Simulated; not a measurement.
**SiO2: Re on a Si site**

Aim: put Re on a Si site into a supercell of SiO2 (Ima2 host), relax it, and see where its spin, its levels and any extra charge sit.

Computed with an electronic-structure code (DFT PBE, scalar-relativistic, plane waves, PAW, unless a step's input says otherwise).

### 1 Starting point

Symmetry: Ima2, No. 46, orthorhombic system. Conventional cell: a = 10.217 Å, b = 7.958 Å, c = 4.957 Å, α = 90.00°, β = 90.00°, γ = 90.00°. Around Si (site symmetry 1) lie 4 O at 1.61 to 1.62 Å. O (site symmetry 1) is surrounded by 2 Si at 1.62 Å. Around O (site symmetry m) lie 2 Si at 1.62 Å. Around O (site symmetry 2) lie 2 Si at 1.61 Å.

Structure file:

```
CELL_PARAMETERS angstrom
10.21700 0.00000 0.00000
0.00000 7.95790 0.00000
0.00000 0.00000 9.91300
ATOMIC_POSITIONS crystal
Si 0.10183 0.35660 0.25000
Si 0.60183 0.85660 0.00000
Si 0.10183 0.35660 0.75000
Si 0.60183 0.85660 0.50000
Si 0.39817 0.14340 0.00000
Si 0.39817 0.14340 0.50000
Si 0.89817 0.64340 0.25000
Si 0.89817 0.64340 0.75000
Si 0.39817 0.35660 0.25000
Si 0.89817 0.85660 0.00000
Si 0.39817 0.35660 0.75000
Si 0.89817 0.85660 0.50000
Si 0.10183 0.14340 0.00000
Si 0.10183 0.14340 0.50000
Si 0.60183 0.64340 0.25000
Si 0.60183 0.64340 0.75000
O 0.07933 0.19059 0.34238
O 0.57933 0.69059 0.09238
O 0.07933 0.19059 0.84239
O 0.57933 0.69059 0.59239
O 0.42067 0.30941 0.09238
O 0.42067 0.30941 0.59239
O 0.92067 0.80941 0.34238
O 0.92067 0.80941 0.84239
O 0.42067 0.19059 0.34238
O 0.92067 0.69059 0.09238
O 0.42067 0.19059 0.84239
O 0.92067 0.69059 0.59239
O 0.07933 0.30941 0.09238
O 0.07933 0.30941 0.59239
O 0.57933 0.80941 0.34238
O 0.57933 0.80941 0.84239
O 0.25000 0.42453 0.27078
O 0.75000 0.92453 0.02079
O 0.25000 0.42453 0.77079
O 0.75000 0.92453 0.52079
O 0.25000 0.07547 0.02079
O 0.25000 0.07547 0.52079
O 0.75000 0.57547 0.27078
O 0.75000 0.57547 0.77079
O 0.50000 0.00000 0.04716
O 0.00000 0.50000 0.29716
O 0.50000 0.00000 0.54715
O 0.00000 0.50000 0.79715
O 0.00000 0.00000 0.04716
O 0.00000 0.00000 0.54715
O 0.50000 0.50000 0.29716
O 0.50000 0.50000 0.79715
```

The runs take a perfect supercell of 48 atoms; the defect goes to fractional position (0.102, 0.357, 0.250).

### 2 The perfect supercell

File input.yaml:

```yaml
crystal:
  lattice:
    - [10.217, 0.0, 0.0]
    - [0.0, 7.9579, 0.0]
    - [0.0, 0.0, 9.913]
  atoms:
    - { symbol: Si, position: [0.10183, 0.3566, 0.25] }
    - { symbol: Si, position: [0.60183, 0.8566, 0.0] }
    - { symbol: Si, position: [0.10183, 0.3566, 0.75] }
    - { symbol: Si, position: [0.60183, 0.8566, 0.5] }
    - { symbol: Si, position: [0.39817, 0.1434, 0.0] }
    - { symbol: Si, position: [0.39817, 0.1434, 0.5] }
    - { symbol: Si, position: [0.89817, 0.6434, 0.25] }
    - { symbol: Si, position: [0.89817, 0.6434, 0.75] }
    - { symbol: Si, position: [0.39817, 0.3566, 0.25] }
    - { symbol: Si, position: [0.89817, 0.8566, 0.0] }
    - { symbol: Si, position: [0.39817, 0.3566, 0.75] }
    - { symbol: Si, position: [0.89817, 0.8566, 0.5] }
    - { symbol: Si, position: [0.10183, 0.1434, 0.0] }
    - { symbol: Si, position: [0.10183, 0.1434, 0.5] }
    - { symbol: Si, position: [0.60183, 0.6434, 0.25] }
    - { symbol: Si, position: [0.60183, 0.6434, 0.75] }
    - { symbol: O, position: [0.07933, 0.19059, 0.342385] }
    - { symbol: O, position: [0.57933, 0.69059, 0.092385] }
    - { symbol: O, position: [0.07933, 0.19059, 0.842385] }
    - { symbol: O, position: [0.57933, 0.69059, 0.592385] }
    - { symbol: O, position: [0.42067, 0.30941, 0.092385] }
    - { symbol: O, position: [0.42067, 0.30941, 0.592385] }
    - { symbol: O, position: [0.92067, 0.80941, 0.342385] }
    - { symbol: O, position: [0.92067, 0.80941, 0.842385] }
    - { symbol: O, position: [0.42067, 0.19059, 0.342385] }
    - { symbol: O, position: [0.92067, 0.69059, 0.092385] }
    - { symbol: O, position: [0.42067, 0.19059, 0.842385] }
    - { symbol: O, position: [0.92067, 0.69059, 0.592385] }
    - { symbol: O, position: [0.07933, 0.30941, 0.092385] }
    - { symbol: O, position: [0.07933, 0.30941, 0.592385] }
    - { symbol: O, position: [0.57933, 0.80941, 0.342385] }
    - { symbol: O, position: [0.57933, 0.80941, 0.842385] }
    - { symbol: O, position: [0.25, 0.42453, 0.270785] }
    - { symbol: O, position: [0.75, 0.92453, 0.020785] }
    - { symbol: O, position: [0.25, 0.42453, 0.770785] }
    - { symbol: O, position: [0.75, 0.92453, 0.520785] }
    - { symbol: O, position: [0.25, 0.07547, 0.020785] }
    - { symbol: O, position: [0.25, 0.07547, 0.520785] }
    - { symbol: O, position: [0.75, 0.57547, 0.270785] }
    - { symbol: O, position: [0.75, 0.57547, 0.770785] }
    - { symbol: O, position: [0.5, 0.0, 0.047155] }
    - { symbol: O, position: [0.0, 0.5, 0.297155] }
    - { symbol: O, position: [0.5, 0.0, 0.547155] }
    - { symbol: O, position: [0.0, 0.5, 0.797155] }
    - { symbol: O, position: [0.0, 0.0, 0.047155] }
    - { symbol: O, position: [0.0, 0.0, 0.547155] }
    - { symbol: O, position: [0.5, 0.5, 0.297155] }
    - { symbol: O, position: [0.5, 0.5, 0.797155] }
basis:
  ecutwfc: 420
  fft_grid_basis: typed
kpoints:
  mp_grid: { grid: [1, 2, 1] }
hamiltonian:
  xc: pbe
  pseudopotentials: { kind: paw }
scf:
  occupations: { method: gaussian, width: 0.05 }
output:
  forces: true
  stress: false
  eigenvalues: true
  bader: false
  write_density: true
  volumetric_format: npy
```

On the command line:

```
dft run input.yaml --threads 4 --pin off --max-ram 10240MiB --backend cpu --events-out ev --progress --plain --runs-dir out
```

Output (excerpt; [...] marks lines left out):

```text
Warning: RAYON_NUM_THREADS=4 ignored (pool sized by the plan → 4); use --threads N
[...]
Pseudopotentials: kind: paw
Pseudopotential: Si, paw, valence charge 4, recommended cutoff 420 eV (normal), Si.paw
Pseudopotential: O, paw, valence charge 6, recommended cutoff 420 eV (normal), O.paw
Functional definition: PBE
[...]
Crystal: 48 atoms, lattice volume = 805.985 Å³
Basis set: ecut = 420 eV, 15793 PW (Γ), exchange–correlation on 144×108×144 points (8 copies of the dense FFT grid, shifted against one another)
Bands: 176, of which v1, the nominal top of the filled ones, is band 128 counted from 1 (127 counted from 0)
Symmetry: 16 space group operations
Space group: Ima2 (ITA 46), of the structure as read, at distance tolerance 9.3e-5 Å
[...]
SCF iter   7: F=-28384.553147 eV  HF=-28384.553147 eV  |F-HF|=1.12e-9  |Δ(HF+E_count)|=   4.02e-8  Δρ=2.02e-6  dr2=2.17e-8  ethr=3.91e-11  ⟨swp⟩=13.5  Hψ=1402  notcnv=0
[...]
SCF converged after 7 iterations
Free energy (F): -28384.553147 eV
[...]
E sigma→0 (E₀):  -28384.553147 eV
Fermi energy:    2.811440 eV
[...]
--- Forces (eV/Å), atoms counted from 1 ---
  atom   1  Si    -0.16799246     0.12198593    -0.03144268
  atom   2  Si    -0.16799246     0.12198593    -0.03144268
  atom   3  Si    -0.16799246     0.12198593    -0.03144268
  atom   4  Si    -0.16799246     0.12198593    -0.03144268
  atom   5  Si     0.16799246    -0.12198593    -0.03144268
  atom   6  Si     0.16799246    -0.12198593    -0.03144268
  atom   7  Si     0.16799246    -0.12198593    -0.03144268
  atom   8  Si     0.16799246    -0.12198593    -0.03144268
[...]
--- Band table (eV) ---
[...]
```

Wall time 1.8 s (4 threads of AMD EPYC 9R45 (Zen 5), shared host); peak memory 1.7 GiB.

[end of part 1 of 4]
